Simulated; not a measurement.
# HfH2: candidate structures

Aim: relax 2 candidate structures of HfH2 by the same steps and rank them by energy.

Method: DFT PBE, scalar-relativistic, plane waves, PAW.

## Step 1: The structure to begin with

The structure is tetragonal, space group I4/mmm (No. 139). The conventional cell has a = 3.478 Å, b = 3.478 Å, c = 4.361 Å, α = 90.00°, β = 90.00°, γ = 90.00°. Around Hf (site symmetry 4/mmm) lie 8 H at 2.05 Å. Around H (site symmetry -4m2) lie 4 Hf at 2.05 Å.

Structure file:

```cif
data_structure
_symmetry_space_group_name_H-M 'P 1'
_symmetry_Int_Tables_number 1
_cell_length_a 3.2868
_cell_length_b 3.2868
_cell_length_c 3.2868
_cell_angle_alpha 116.112
_cell_angle_beta 116.112
_cell_angle_gamma 96.878
_cell_volume 26.38
loop_
_atom_site_label
_atom_site_type_symbol
_atom_site_fract_x
_atom_site_fract_y
_atom_site_fract_z
_atom_site_occupancy
Hf1 Hf 0.00000 0.00000 0.00000 1
H1 H 0.75000 0.25000 0.50000 1
H2 H 0.25000 0.75000 0.50000 1
```

This is candidate A: structure reported for this formula (I4/mmm, No. 139).

## Step 2: A first look at the start (candidate A)

File input.yaml:

```yaml
crystal:
  lattice:
    - [-1.739, 1.739, 2.1805]
    - [1.739, -1.739, 2.1805]
    - [1.739, 1.739, -2.1805]
  atoms:
    - { symbol: Hf, position: [0.0, 0.0, 0.0] }
    - { symbol: H, position: [0.75, 0.25, 0.5] }
    - { symbol: H, position: [0.25, 0.75, 0.5] }
basis:
  ecutwfc: 420
kpoints:
  mp_grid: { grid: [8, 8, 8] }
hamiltonian:
  xc: pbe
scf:
  occupations: { method: gaussian, width: 0.1 }
  lower_state_search: "off"
output:
  forces: true
  stress: true
  eigenvalues: true
```

On the command line:

```console
dft run input.yaml --threads 1 --pin off --max-ram 2560MiB --backend cpu --events-out ev --progress --plain --runs-dir out
```

Standard output (excerpt; [...] marks lines left out):

```text
Warning: RAYON_NUM_THREADS=1 ignored (pool sized by the plan → 1); use --threads N
[...]
Pseudopotentials: kind: paw
Pseudopotential: Hf, paw, valence charge 26, recommended cutoff 420 eV (normal), Hf.paw
Pseudopotential: H, paw, valence charge 1, recommended cutoff 420 eV (normal), H.paw
Functional definition: PBE
[...]
Crystal: 3 atoms, lattice volume = 26.376 Å³
Basis set: ecut = 420 eV, 519 PW (Γ), exchange–correlation on 48×48×48 points (8 copies of the dense FFT grid, shifted against one another)
Bands: 18, of which v1, the nominal top of the filled ones, is band 14 counted from 1 (13 counted from 0)
Symmetry: 16 space group operations
Space group: I4/mmm (ITA 139), of the structure as read, at distance tolerance 3.0e-5 Å
k-points: 59 of 512
[...]
SCF iter   1: F=—  HF=-15754.524765 eV  |F-HF|=—  |Δ(HF+E_count)|=         —  Δρ=1.31e-3  dr2=2.65e-4  ethr=1.77e-3  ⟨swp⟩=4.4  Hψ=4347  notcnv=0
[...]
SCF iter   6: F=-15754.525461 eV  HF=-15754.525461 eV  |F-HF|=1.95e-10  |Δ(HF+E_count)|=   6.14e-8  Δρ=2.34e-6  dr2=4.00e-10  ethr=7.37e-11  ⟨swp⟩=3.1  Hψ=3773  notcnv=0
[...]
SCF converged after 6 iterations
Free energy (F): -15754.525461 eV
[...]
E sigma→0 (E₀):  -15754.524361 eV
Entropy (-TS):   -0.002200 eV (-0.733 meV/atom)
Fermi energy:    18.223573 eV
[...]
--- Forces (eV/Å), atoms counted from 1 ---
  atom   1  Hf    -0.00000000     0.00000000     0.00000000
  atom   2  H      0.00000000    -0.00000000     0.00000000
  atom   3  H      0.00000000     0.00000000     0.00000000
[...]
--- Stress (GPa, compression-positive) ---
       -0.099600      -0.000000       0.000000
       -0.000000      -0.099600       0.000000
       -0.000000      -0.000000      -1.459203
  P = ⅓ Tr σ = -0.5528 GPa (-5.528 kbar)
--- Band table (eV; the first three rows and the last of 59) ---
  k-point 0: bands = ["-44.2114", "-12.6926", "-12.6926", "-12.6459", "5.7287", "5.8373", "5.8373", "5.8433", "5.8684", "5.8684", "5.8947", "7.0034", "16.9853", "17.8331", "17.8331", "18.6498", "20.1466", "21.4763"]
[...]
```

Wall time 1.4 s (1 thread of Intel Xeon at 2.60GHz (Ice Lake), shared host); peak memory 0.37 GiB.

The probe gives pressure -0.6 GPa, largest force 0.00 eV/Å, gap on this mesh none (metal). The gap decides the next run's mesh: 18×18×18 points.

## Step 3: The relaxation (candidate A)

Edit input.yaml of step 2 so:

```diff
@@ -12,3 +12,3 @@
 kpoints:
-  mp_grid: { grid: [8, 8, 8] }
+  mp_grid: { grid: [18, 18, 18] }
 hamiltonian:
@@ -17,3 +17,2 @@
   occupations: { method: gaussian, width: 0.1 }
-  lower_state_search: "off"
 output:
@@ -22 +21,6 @@
   eigenvalues: true
+relax:
+  adjacent_minimum: "off"
+  f_tol: 0.01
+  max_steps: 80
+  cell: { stress_tol: 0.05 }
```

On the command line:

```console
dft run input.yaml --threads 1 --pin off --max-ram 2560MiB --backend cpu --events-out ev --progress --plain --runs-dir out
```

Standard output (excerpt; [...] marks lines left out):

```text
Warning: RAYON_NUM_THREADS=1 ignored (pool sized by the plan → 1); use --threads N
[...]
[... 4 set-up lines as earlier in the session ...]
[...]
Crystal: 3 atoms, lattice volume = 26.376 Å³
Basis set: ecut = 420 eV, 519 PW (Γ), exchange–correlation on 48×48×48 points (8 copies of the dense FFT grid, shifted against one another)
Bands: 18, of which v1, the nominal top of the filled ones, is band 14 counted from 1 (13 counted from 0)
[... 2 set-up lines as earlier in the session ...]
k-points: 480 of 5832
[...]
SCF iter   1: F=—  HF=-15754.522735 eV  |F-HF|=—  |Δ(HF+E_count)|=         —  Δρ=1.68e-3  dr2=3.49e-4  ethr=1.77e-3  ⟨swp⟩=4.6  Hψ=35469  notcnv=0
[...]
  P = ⅓ Tr σ = -0.0297 GPa (-0.297 kbar)
--- Band table (eV; the first three rows and the last of 480) ---
  k-point 0: bands = ["-44.1011", "-12.5823", "-12.5823", "-12.5293", "5.8406", "5.9468", "5.9468", "5.9559", "5.9785", "5.9785", "6.0087", "7.0675", "17.1366", "17.9232", "17.9232", "18.8511", "20.1209", "21.5802"]
[...]
--- Relaxed structure (3 steps of the walk, 3 accepted, 1 SCFs on fresh bases) ---
  F+E_penalty+E_count = -15754.52488382 eV   max|allowed force component| = 7.228e-20 eV/Å   (the final SCF, on the basis selected at the relaxed cell)
  cell:  # Å, volume = 26.2552 Å³
    - [-1.7468877349763865, 1.7468877349763865, 2.1509219017371466]
    - [1.7468877349763865, -1.7468877349763865, 2.1509219017371466]
    - [1.7468877349763865, 1.7468877349763865, -2.1509219017371466]
  atoms:
    - { symbol: Hf, position: [1.1536383124803741e-35, 2.3303493912103556e-34, 2.445713222458393e-34] }
    - { symbol: H, position: [0.7500000000000001, 0.24999999999999997, 0.5000000000000001] }
    - { symbol: H, position: [0.24999999999999997, 0.7500000000000001, 0.5000000000000001] }
```

Wall time 41 s (1 thread of Intel Xeon at 2.60GHz (Ice Lake), shared host); peak memory 0.56 GiB.

Step by step:

| step | E - E(step 1) (eV/cell) | largest force component (eV/Å) | pressure (GPa) | volume (Å³) |
| --- | --- | --- | --- | --- |
| 1 | 0.0000 | 0.0000 | -0.49 | 26.38 |
| 2 | -0.0013 | 0.0000 | 0.97 | 26.08 |
| 3 | -0.0016 | 0.0000 | -0.03 | 26.26 |
| 4 | -0.0014 | 0.0000 | -0.03 | 26.26 |

Step 1 is the start. Step 4 repeats the geometry before it on a plane-wave basis chosen anew for that cell, so its energy need not be comparable with the rows above.

Lengths and angles in the start's conventional setting:

|  | before | after | change |
| --- | --- | --- | --- |
| a (Å) | 3.478 | 3.494 | +0.5 % |
| b (Å) | 3.478 | 3.494 | +0.5 % |
| c (Å) | 4.361 | 4.302 | -1.4 % |
| volume (Å³/atom) | 8.79 | 8.75 | -0.5 % |
| shortest distance (Å) | 2.053 | 2.051 | -0.1 % |
| space group (0.01 Å) | I4/mmm | I4/mmm | same |

Forces and stress were held to the start's 16 operations: a distortion of lower symmetry was not tested.

## Step 4: Changed: xc pbesol, ecutwfc left out

File input.yaml:

```yaml
crystal:
  lattice:
    - [-1.746887735, 1.746887735, 2.1509219017]
    - [1.746887735, -1.746887735, 2.1509219017]
    - [1.746887735, 1.746887735, -2.1509219017]
  atoms:
    - { symbol: Hf, position: [0.0, 0.0, 0.0] }
    - { symbol: H, position: [0.75, 0.25, 0.5] }
    - { symbol: H, position: [0.25, 0.75, 0.5] }
kpoints:
  mp_grid: { grid: [18, 18, 18] }
hamiltonian:
  xc: pbesol
scf:
  occupations: { method: gaussian, width: 0.1 }
output:
  forces: true
  eigenvalues: true
  stress: true
```

On the command line:

```console
dft run input.yaml --threads 1 --pin off --max-ram 2560MiB --backend cpu --events-out ev --progress --plain --runs-dir out
```

Standard output (excerpt; [...] marks lines left out):

```text
Warning: RAYON_NUM_THREADS=1 ignored (pool sized by the plan → 1); use --threads N
[...]
[... 3 set-up lines as earlier in the session ...]
Functional definition: PBEsol
[...]
Crystal: 3 atoms, lattice volume = 26.255 Å³
Basis set: ecut = 420 eV, 527 PW (Γ), exchange–correlation on 48×48×48 points (8 copies of the dense FFT grid, shifted against one another)
Bands: 18, of which v1, the nominal top of the filled ones, is band 14 counted from 1 (13 counted from 0)
[... 2 set-up lines as earlier in the session ...]
k-points: 480 of 5832
[...]
SCF iter   1: F=—  HF=-15630.979506 eV  |F-HF|=—  |Δ(HF+E_count)|=         —  Δρ=7.51e-3  dr2=8.86e-3  ethr=1.77e-3  ⟨swp⟩=4.7  Hψ=35706  notcnv=0
[...]
SCF iter   7: F=-15630.976779 eV  HF=-15630.976779 eV  |F-HF|=1.73e-9  |Δ(HF+E_count)|=   1.79e-8  Δρ=3.51e-6  dr2=3.44e-9  ethr=2.48e-10  ⟨swp⟩=4.9  Hψ=34669  notcnv=0
[...]
SCF converged after 7 iterations
Free energy (F): -15630.976779 eV
[...]
E sigma→0 (E₀):  -15630.975455 eV
Entropy (-TS):   -0.002647 eV (-0.882 meV/atom)
Fermi energy:    18.207861 eV
[...]
--- Forces (eV/Å), atoms counted from 1 ---
  atom   1  Hf     0.00000000     0.00000000     0.00000000
  atom   2  H      0.00000000    -0.00000000     0.00000000
  atom   3  H     -0.00000000    -0.00000000     0.00000000
[...]
--- Stress (GPa, compression-positive) ---
       -4.630627       0.000000       0.000000
        0.000000      -4.630627      -0.000000
        0.000000      -0.000000      -4.680988
  P = ⅓ Tr σ = -4.6474 GPa (-46.474 kbar)
--- Band table (eV; the first three rows and the last of 480) ---
  k-point 0: bands = ["-44.1966", "-12.6804", "-12.6804", "-12.6242", "5.7370", "5.8432", "5.8432", "5.8526", "5.8744", "5.8744", "5.9060", "6.9435", "17.1739", "17.7353", "17.7353", "18.6321", "19.9482", "21.4121"]
[...]
```

It took 9.8 s on 1 thread of Intel Xeon at 2.60GHz (Ice Lake), shared host; peak memory 0.52 GiB.

| run | ending | energy change | pressure (GPa) | gap (eV) | force (eV/Å) | cycles | time |
| --- | --- | --- | --- | --- | --- | --- | --- |
| step 3 | converged | - | 0.0 | 0.00 | 0.00 | - | 41 s |
| variant | converged | not comparable | -4.6 | 0.00 | 0.00 | 7 | 9.8 s |

After a change of functional the difference of the totals has no physical meaning; the pressure goes from 0.0 to -4.6 GPa. At this fixed cell a lower pressure means that this functional prefers a smaller volume than the reference.

## Step 5: Candidate B: ThCu2 type (P6/mmm, No. 191)

The structure is hexagonal, space group P6/mmm (No. 191). Conventional cell: a = 3.363 Å, b = 3.363 Å, c = 2.655 Å, α = 90.00°, β = 90.00°, γ = 120.00°. Hf (site symmetry 6/mmm) has 12 H at 2.35 Å and 2 Hf at 2.66 Å as nearest neighbours. H (site symmetry -6m2) is surrounded by 3 H at 1.94 Å and 6 Hf at 2.35 Å.

```cif
data_structure
_symmetry_space_group_name_H-M 'P6/mmm'
_symmetry_Int_Tables_number 191
_cell_length_a 3.3633
_cell_length_b 3.3633
_cell_length_c 2.6553
_cell_angle_alpha 90.000
_cell_angle_beta 90.000
_cell_angle_gamma 120.000
_cell_volume 26.01
loop_
_atom_site_label
_atom_site_type_symbol
_atom_site_symmetry_multiplicity
_atom_site_Wyckoff_symbol
_atom_site_fract_x
_atom_site_fract_y
_atom_site_fract_z
_atom_site_occupancy
Hf1 Hf 1 a 0.00000 0.00000 0.00000 1
H1 H 2 d 0.33333 0.66667 0.50000 1
```

## Step 6: Probe: one point at the start (candidate B)

File input.yaml:

```yaml
crystal:
  lattice:
    - [3.3633211359, 0.0, 0.0]
    - [-1.6816605679, 2.9127215448, 0.0]
    - [0.0, 0.0, 2.6552537953]
  atoms:
    - { symbol: Hf, position: [0.0, 0.0, 0.0] }
    - { symbol: H, position: [0.3333333333, 0.6666666667, 0.5] }
    - { symbol: H, position: [0.6666666667, 0.3333333333, 0.5] }
basis:
  ecutwfc: 420
kpoints:
  mp_grid: { grid: [6, 6, 6] }
hamiltonian:
  xc: pbe
scf:
  occupations: { method: gaussian, width: 0.1 }
  lower_state_search: "off"
output:
  forces: true
  stress: true
  eigenvalues: true
```

On the command line:

```console
dft run input.yaml --threads 1 --pin off --max-ram 2560MiB --backend cpu --events-out ev --progress --plain --runs-dir out
```

Standard output (excerpt; [...] marks lines left out):

```text
Warning: RAYON_NUM_THREADS=1 ignored (pool sized by the plan → 1); use --threads N
[...]
[... 4 set-up lines as earlier in the session ...]
[...]
Crystal: 3 atoms, lattice volume = 26.012 Å³
Basis set: ecut = 420 eV, 501 PW (Γ), exchange–correlation on 48×48×36 points (8 copies of the dense FFT grid, shifted against one another)
Bands: 18, of which v1, the nominal top of the filled ones, is band 14 counted from 1 (13 counted from 0)
Symmetry: 24 space group operations
Space group: P6/mmm (ITA 191), of the structure as read, at distance tolerance 3.0e-5 Å
k-points: 28 of 216
[...]
SCF iter   1: F=—  HF=-15752.355991 eV  |F-HF|=—  |Δ(HF+E_count)|=         —  Δρ=3.86e-3  dr2=2.40e-3  ethr=1.77e-3  ⟨swp⟩=4.1  Hψ=2043  notcnv=0
[...]
SCF iter   6: F=-15752.356020 eV  HF=-15752.356020 eV  |F-HF|=2.35e-9  |Δ(HF+E_count)|=   1.50e-8  Δρ=6.61e-6  dr2=3.85e-9  ethr=2.26e-10  ⟨swp⟩=3.2  Hψ=2158  notcnv=0
[...]
SCF converged after 6 iterations
Free energy (F): -15752.356020 eV
[...]
E sigma→0 (E₀):  -15752.354055 eV
Entropy (-TS):   -0.003930 eV (-1.310 meV/atom)
Fermi energy:    18.857681 eV
[...]
--- Forces (eV/Å), atoms counted from 1 ---
  atom   1  Hf     0.00000000     0.00000000     0.00000000
  atom   2  H     -0.00000000     0.00000000     0.00000000
  atom   3  H     -0.00000000    -0.00000000     0.00000000
[...]
--- Stress (GPa, compression-positive) ---
       -9.098884       0.000000       0.000000
       -0.000000      -9.098884       0.000000
        0.000000       0.000000      30.118387
  P = ⅓ Tr σ = 3.9735 GPa (39.735 kbar)
--- Band table (eV; the first three rows and the last of 28) ---
  k-point 0: bands = ["-43.6177", "-12.2803", "-12.2803", "-11.1824", "6.3949", "6.4674", "6.4952", "6.4952", "6.5021", "6.5021", "6.6646", "7.2938", "16.5179", "18.2770", "18.2770", "18.6241", "24.9192", "24.9192"]
[...]
```

Run time: 0.81 s. Hardware: 1 thread of Intel Xeon at 2.60GHz (Ice Lake), shared host; peak memory 0.34 GiB.

The probe gives pressure 4.0 GPa, largest force 0.00 eV/Å, gap on this mesh none (metal). The gap decides the next run's mesh: 18×18×18 points.

(Continued in part 2 of 2.)
